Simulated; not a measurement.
# InSe: freezing in a mode

Aim: for InSe, freeze in mode 13 at growing amplitude.

Method: DFT PBE, scalar-relativistic, plane waves, PAW.

2 further runs of the same task are left out: 2 set aside as unsound or not needed. Runs told in other sessions of the task aren't counted.

### Step 1. The starting structure

It takes space group P6_3/mmc (No. 194, hexagonal). Conventional cell: a = 4.090 Å, b = 4.090 Å, c = 18.403 Å, α = 90.00°, β = 90.00°, γ = 120.00°. In (site symmetry 3m) has 3 Se at 2.68 Å and 1 In at 2.83 Å in its first shell of neighbours. Se (site symmetry 3m) has 3 In at 2.68 Å in its first shell of neighbours.

Structure file:

```
In Se
1.0
     4.08963    0.00000    0.00000
    -2.04481    3.54172    0.00000
     0.00000    0.00000   18.40302
In Se
4 4
Direct
  0.33333 0.66667 0.17323
  0.66667 0.33333 0.67323
  0.33333 0.66667 0.32677
  0.66667 0.33333 0.82677
  0.33333 0.66667 0.60417
  0.66667 0.33333 0.10417
  0.33333 0.66667 0.89583
  0.66667 0.33333 0.39583
```

This cell was relaxed beforehand with the same method: volume 33.32 Å³/atom, gap on the mesh 0.70 eV.

### Step 2. Zero of energy

The reference gives a free energy of -44271.9028 eV, pressure 0.00 GPa, largest force 0.002 eV/Å and gap on the mesh 0.70 eV. It was computed beforehand with the settings of the runs below.

### Step 3. Setting up freezing in a mode

Mode 13 of the phonon run on this cell, counted from the lowest, is frozen in: each atom moves by x times its row below, so x is the largest displacement.

```
atom      ux      uy     uz
 In1   0.000   0.000  0.000
 In2   0.463   0.463  0.000
 In3   0.000   0.000  0.000
 In4  -0.463  -0.463  0.000
 Se5  -0.707  -0.707  0.000
 Se6  -0.001  -0.001  0.000
 Se7   0.707   0.707  0.000
 Se8   0.001   0.001  0.000
```

### Step 4. At x = -0.200 Å

Input file input.yaml:

```yaml
crystal:
  lattice:
    - [4.0896281528, 0.0, 0.0]
    - [-2.0448140764, 3.5417218723, 0.0]
    - [0.0, 0.0, 18.4030154959]
  atoms:
    - { symbol: In, position: [0.3333418884, 0.6666729294, 0.173233541] }
    - { symbol: In, position: [0.6309501187, 0.3071870056, 0.673233541] }
    - { symbol: In, position: [0.3333247782, 0.6666604039, 0.326766459] }
    - { symbol: In, position: [0.7023832146, 0.3594796611, 0.826766459] }
    - { symbol: Se, position: [0.3878788827, 0.7065967801, 0.6041695146] }
    - { symbol: Se, position: [0.6667099201, 0.3333649971, 0.1041695146] }
    - { symbol: Se, position: [0.278787784, 0.6267365532, 0.8958304854] }
    - { symbol: Se, position: [0.6666234132, 0.3333016696, 0.3958304854] }
basis:
  ecutwfc: 420
kpoints:
  mp_grid: { grid: [12, 12, 2] }
hamiltonian:
  xc: pbe
scf:
  occupations: { method: gaussian, width: 0.05 }
output:
  forces: true
  stress: true
  eigenvalues: true
  write_density: true
  write_potential: true
  elf: true
  volumetric_format: npy
```

Command:

```console
> dft run input.yaml --threads 2 --pin off --max-ram 5120MiB --backend cpu --events-out ev --progress --plain --runs-dir out
```

Output (excerpt; [...] marks lines left out):

```text
Warning: RAYON_NUM_THREADS=2 ignored (pool sized by the plan → 2); use --threads N
[...]
Pseudopotentials: kind: paw
Pseudopotential: In, paw, valence charge 13, recommended cutoff 420 eV (normal), In.paw
Pseudopotential: Se, paw, valence charge 16, recommended cutoff 420 eV (normal), Se.paw
Functional definition: PBE
[...]
Crystal: 8 atoms, lattice volume = 266.555 Å³
Basis set: ecut = 420 eV, 5161 PW (Γ), exchange–correlation on 60×60×250 points (8 copies of the dense FFT grid, shifted against one another)
Bands: 70, of which v1, the nominal top of the filled ones, is band 58 counted from 1 (57 counted from 0)
Symmetry: 1 space group operations
Space group: P1 (ITA 1), of the structure as read, at distance tolerance 6.4e-5 Å
k-points: 148 of 288 (time reversal used)
[...]
SCF iter   1: F=—  HF=-44271.402366 eV  |F-HF|=—  |Δ(HF+E_count)|=         —  Δρ=1.83e-3  dr2=1.40e-2  ethr=1.77e-3  ⟨swp⟩=6.0  Hψ=40821  notcnv=0  defer=4
[...]
SCF iter   8: F=-44271.400783 eV  HF=-44271.400783 eV  |F-HF|=1.73e-8  |Δ(HF+E_count)|=   1.12e-7  Δρ=1.92e-6  dr2=1.59e-8  ethr=8.62e-11  ⟨swp⟩=13.2  Hψ=73427  notcnv=0
[...]
SCF converged after 8 iterations
Free energy (F): -44271.400783 eV
[...]
E sigma→0 (E₀):  -44271.400783 eV
Fermi energy:    5.789645 eV
[...]
--- Forces (eV/Å), atoms counted from 1 ---
  atom   1  In    -0.00047058    -0.00052324     0.00132890
  atom   2  In     0.45461692     1.07775689     0.57258838
  atom   3  In     0.00058222     0.00052922    -0.00268448
  atom   4  In    -1.72620250    -1.08940912    -0.82021543
  atom   5  Se    -0.49599141    -1.11969768    -0.51266755
  atom   6  Se    -0.00128679    -0.00051073    -0.00002538
  atom   7  Se     1.76903701     1.13136137     0.75969100
  atom   8  Se    -0.00028464     0.00049407     0.00197604
[...]
--- Stress (GPa, compression-positive) ---
        0.994255       0.406021       1.794413
        0.406021       0.910876       1.783462
        1.794413       1.783462       0.914616
  P = ⅓ Tr σ = 0.9399 GPa (9.399 kbar)
--- Band table (eV; the first three rows and the last of 148) ---
[...]
```

Run time: 2.5 min. Hardware: 2 threads of Arm Neoverse V2, shared host; peak memory 1.8 GiB.

Density in a lattice plane of the grid's cell (edges 4.09 and 18.40 Å, at 0.333 of the third edge), which holds In and Se.

Values in e/Å³, 12 rows by 6 columns:
```
 0.25  0.35  0.17  0.06  0.05  0.10
 0.24  0.13  0.15  1.43 11.04  3.25
 0.05  0.02  0.06  0.20  0.33  0.20
 0.12  0.09  0.20  3.37 11.43  1.47
 0.08  0.14  0.11  0.07  0.05  0.05
 0.01  0.01  0.01  0.02  0.03  0.02
 0.14  0.04  0.15  1.24 13.74  1.23
 0.17  0.21  0.17  0.24  0.33  0.24
 0.05  0.08  0.05  0.02  0.01  0.02
 0.17  0.21  0.17  0.25  0.36  0.25
 0.14  0.04  0.14  1.25 13.78  1.24
 0.01  0.01  0.01  0.02  0.02  0.02
```
Columns run along the first of these edges and rows up along the second, over one cell in 6 and 12 even steps from the bottom left corner. Atoms in the plane (fractional): In at (0.63, 0.67), In at (0.70, 0.83), Se at (0.67, 0.10), Se at (0.67, 0.40).

ELF in the same plane.

Values, 12 rows by 6 columns:
```
0.70 0.77 0.66 0.15 0.10 0.31
0.28 0.44 0.29 0.23 0.00 0.14
0.29 0.03 0.30 0.59 0.55 0.57
0.20 0.29 0.21 0.14 0.00 0.24
0.34 0.57 0.44 0.14 0.10 0.09
0.01 0.01 0.01 0.08 0.22 0.09
0.57 0.06 0.57 0.80 0.51 0.80
0.25 0.20 0.25 0.62 0.66 0.62
0.30 0.47 0.30 0.04 0.01 0.04
0.25 0.20 0.25 0.61 0.66 0.61
0.57 0.06 0.57 0.80 0.50 0.80
0.01 0.02 0.01 0.06 0.19 0.04
```
Columns run along the first of these edges and rows up along the second, over one cell in 6 and 12 even steps from the bottom left corner. Atoms in the plane (fractional): In at (0.63, 0.67), In at (0.70, 0.83), Se at (0.67, 0.10), Se at (0.67, 0.40).

Both are smooth fields of the valence electrons: close to the nuclei they are not physical.

The highest ELF values outside the cores: 0.88 beside Se, off the lines to its neighbours, 0.9 Å from Se; 0.81 on the Se–In line, 0.9 Å from Se; 0.78 in the shell around Se, 0.9 Å from Se.

### Step 5. x = 0.150 Å

Input file input.yaml:

```yaml
crystal:
  lattice:
    - [4.0896281528, 0.0, 0.0]
    - [-2.0448140764, 3.5417218723, 0.0]
    - [0.0, 0.0, 18.4030154959]
  atoms:
    - { symbol: In, position: [0.333326917, 0.6666619696, 0.173233541] }
    - { symbol: In, position: [0.6934540776, 0.3529430792, 0.673233541] }
    - { symbol: In, position: [0.3333397497, 0.6666713637, 0.326766459] }
    - { symbol: In, position: [0.6398792557, 0.3137235875, 0.826766459] }
    - { symbol: Se, position: [0.2924241713, 0.6367190816, 0.6041695146] }
    - { symbol: Se, position: [0.6666342266, 0.3333095855, 0.1041695146] }
    - { symbol: Se, position: [0.3742424954, 0.6966142518, 0.8958304854] }
    - { symbol: Se, position: [0.6666991068, 0.3333570811, 0.3958304854] }
basis:
  ecutwfc: 420
kpoints:
  mp_grid: { grid: [12, 12, 2] }
hamiltonian:
  xc: pbe
scf:
  occupations: { method: gaussian, width: 0.05 }
output:
  forces: true
  stress: true
  eigenvalues: true
```

Command:

```console
> dft run input.yaml --threads 2 --pin off --max-ram 5120MiB --backend cpu --events-out ev --progress --plain --runs-dir out
```

Output (excerpt; [...] marks lines left out):

```text
Warning: RAYON_NUM_THREADS=2 ignored (pool sized by the plan → 2); use --threads N
[...]
Pseudopotentials: kind: paw
Pseudopotential: In, paw, valence charge 13, recommended cutoff 420 eV (normal), In.paw
Pseudopotential: Se, paw, valence charge 16, recommended cutoff 420 eV (normal), Se.paw
Functional definition: PBE
[...]
Crystal: 8 atoms, lattice volume = 266.555 Å³
Basis set: ecut = 420 eV, 5161 PW (Γ), exchange–correlation on 60×60×250 points (8 copies of the dense FFT grid, shifted against one another)
Bands: 70, of which v1, the nominal top of the filled ones, is band 58 counted from 1 (57 counted from 0)
Symmetry: 1 space group operations
Space group: P1 (ITA 1), of the structure as read, at distance tolerance 6.4e-5 Å
k-points: 148 of 288 (time reversal used)
[...]
SCF iter   8: F=-44271.624978 eV  HF=-44271.624978 eV  |F-HF|=9.02e-9  |Δ(HF+E_count)|=   1.63e-7  Δρ=1.62e-6  dr2=1.73e-8  ethr=8.62e-11  ⟨swp⟩=8.3  Hψ=36377  notcnv=0
[...]
SCF converged after 8 iterations
Free energy (F): -44271.624978 eV
[...]
E sigma→0 (E₀):  -44271.624978 eV
Fermi energy:    5.785670 eV
[...]
--- Forces (eV/Å), atoms counted from 1 ---
  atom   1  In     0.00046705     0.00043523     0.00214318
  atom   2  In    -1.13993703    -0.78835428     0.43702369
  atom   3  In    -0.00040161    -0.00043340    -0.00155177
  atom   4  In     0.43638272     0.78471378    -0.33469212
  atom   5  Se     1.17463859     0.82259874    -0.40239800
  atom   6  Se    -0.00010794     0.00034237    -0.00153273
  atom   7  Se    -0.47024235    -0.81895422     0.30032857
  atom   8  Se    -0.00079786    -0.00034810     0.00068930
[...]
--- Stress (GPa, compression-positive) ---
        0.541893       0.232849      -1.309182
        0.232849       0.515378      -1.306574
       -1.309182      -1.306574       0.521111
  P = ⅓ Tr σ = 0.5261 GPa (5.261 kbar)
--- Band table (eV; the first three rows and the last of 148) ---
[...]
```

Run time: 1.7 min. Hardware: 2 threads of Arm Neoverse V2, shared host; peak memory 1.8 GiB.

### Step 6. Point x = -0.100 Å

Input file input.yaml:

```yaml
crystal:
  lattice:
    - [4.0896281528, 0.0, 0.0]
    - [-2.0448140764, 3.5417218723, 0.0]
    - [0.0, 0.0, 18.4030154959]
  atoms:
    - { symbol: In, position: [0.3333376109, 0.666669798, 0.173233541] }
    - { symbol: In, position: [0.6488083927, 0.3202601695, 0.673233541] }
    - { symbol: In, position: [0.3333290558, 0.6666635353, 0.326766459] }
    - { symbol: In, position: [0.6845249406, 0.3464064972, 0.826766459] }
    - { symbol: Se, position: [0.360606108, 0.6866317234, 0.6041695146] }
    - { symbol: Se, position: [0.6666882934, 0.3333491652, 0.1041695146] }
    - { symbol: Se, position: [0.3060605586, 0.6467016099, 0.8958304854] }
    - { symbol: Se, position: [0.6666450399, 0.3333175015, 0.3958304854] }
basis:
  ecutwfc: 420
kpoints:
  mp_grid: { grid: [12, 12, 2] }
hamiltonian:
  xc: pbe
scf:
  occupations: { method: gaussian, width: 0.05 }
output:
  forces: true
  stress: true
  eigenvalues: true
```

Command:

```console
> dft run input.yaml --threads 2 --pin off --max-ram 5120MiB --backend cpu --events-out ev --progress --plain --runs-dir out
```

Output (excerpt; [...] marks lines left out):

```text
Warning: RAYON_NUM_THREADS=2 ignored (pool sized by the plan → 2); use --threads N
[...]
Pseudopotentials: kind: paw
Pseudopotential: In, paw, valence charge 13, recommended cutoff 420 eV (normal), In.paw
Pseudopotential: Se, paw, valence charge 16, recommended cutoff 420 eV (normal), Se.paw
Functional definition: PBE
[...]
Crystal: 8 atoms, lattice volume = 266.555 Å³
Basis set: ecut = 420 eV, 5161 PW (Γ), exchange–correlation on 60×60×250 points (8 copies of the dense FFT grid, shifted against one another)
Bands: 70, of which v1, the nominal top of the filled ones, is band 58 counted from 1 (57 counted from 0)
Symmetry: 1 space group operations
Space group: P1 (ITA 1), of the structure as read, at distance tolerance 6.4e-5 Å
k-points: 148 of 288 (time reversal used)
[...]
SCF iter   8: F=-44271.780759 eV  HF=-44271.780759 eV  |F-HF|=2.26e-8  |Δ(HF+E_count)|=   2.48e-7  Δρ=1.64e-6  dr2=1.05e-8  ethr=8.62e-11  ⟨swp⟩=8.3  Hψ=35387  notcnv=0
[...]
SCF converged after 8 iterations
Free energy (F): -44271.780759 eV
[...]
E sigma→0 (E₀):  -44271.780759 eV
Fermi energy:    5.782697 eV
[...]
--- Forces (eV/Å), atoms counted from 1 ---
  atom   1  In    -0.00029406    -0.00030887     0.00161411
  atom   2  In     0.35736744     0.51131079     0.15540221
  atom   3  In     0.00032413     0.00030927    -0.00179249
  atom   4  In    -0.66639328    -0.51202122    -0.18527743
  atom   5  Se    -0.38134537    -0.53547231    -0.13975690
  atom   6  Se    -0.00041949    -0.00021537    -0.00104320
  atom   7  Se     0.69074962     0.53618354     0.16955088
  atom   8  Se     0.00001007     0.00021417     0.00129535
[...]
--- Stress (GPa, compression-positive) ---
        0.229163       0.104880       0.856293
        0.104880       0.223908       0.855949
        0.856293       0.855949       0.250946
  P = ⅓ Tr σ = 0.2347 GPa (2.347 kbar)
--- Band table (eV; the first three rows and the last of 148) ---
[...]
```

It took 1.8 min on 2 threads of Arm Neoverse V2, shared host; peak memory 1.8 GiB.

### Step 7. The scan collected

All points in order; energies are free energies above the reference cell:

| x (Å) | ΔE (meV/cell) | force along the mode (eV/Å) | pressure (GPa) | gap on the mesh (eV) |
| --- | --- | --- | --- | --- |
| -0.200 | 502.0 | 5.207 | 0.9 | 0.71 |
| -0.100 | 122.0 | 2.464 | 0.2 | 0.70 |
| 0.000 | 0.0 | 0.000 | 0.0 | 0.70 |
| 0.150 | 277.8 | -3.782 | 0.5 | 0.70 |

### Step 8. Summary of results

| quantity | value |
| --- | --- |
| harmonic wavenumber of the mode | 160 cm⁻¹ |
| the same from the force at an amplitude of 0.100 Å | 162 cm⁻¹ |

**Reading.** The force at the smallest amplitude gives 162 cm⁻¹ against 160 cm⁻¹ from the phonon run, so the curve is close to a parabola there. The undisturbed cell stays the lowest of the sampled points. The gap on the mesh stays between 0.70 and 0.71 eV.

Spin-orbit coupling is left out, though the cell holds In; it can move the gap.
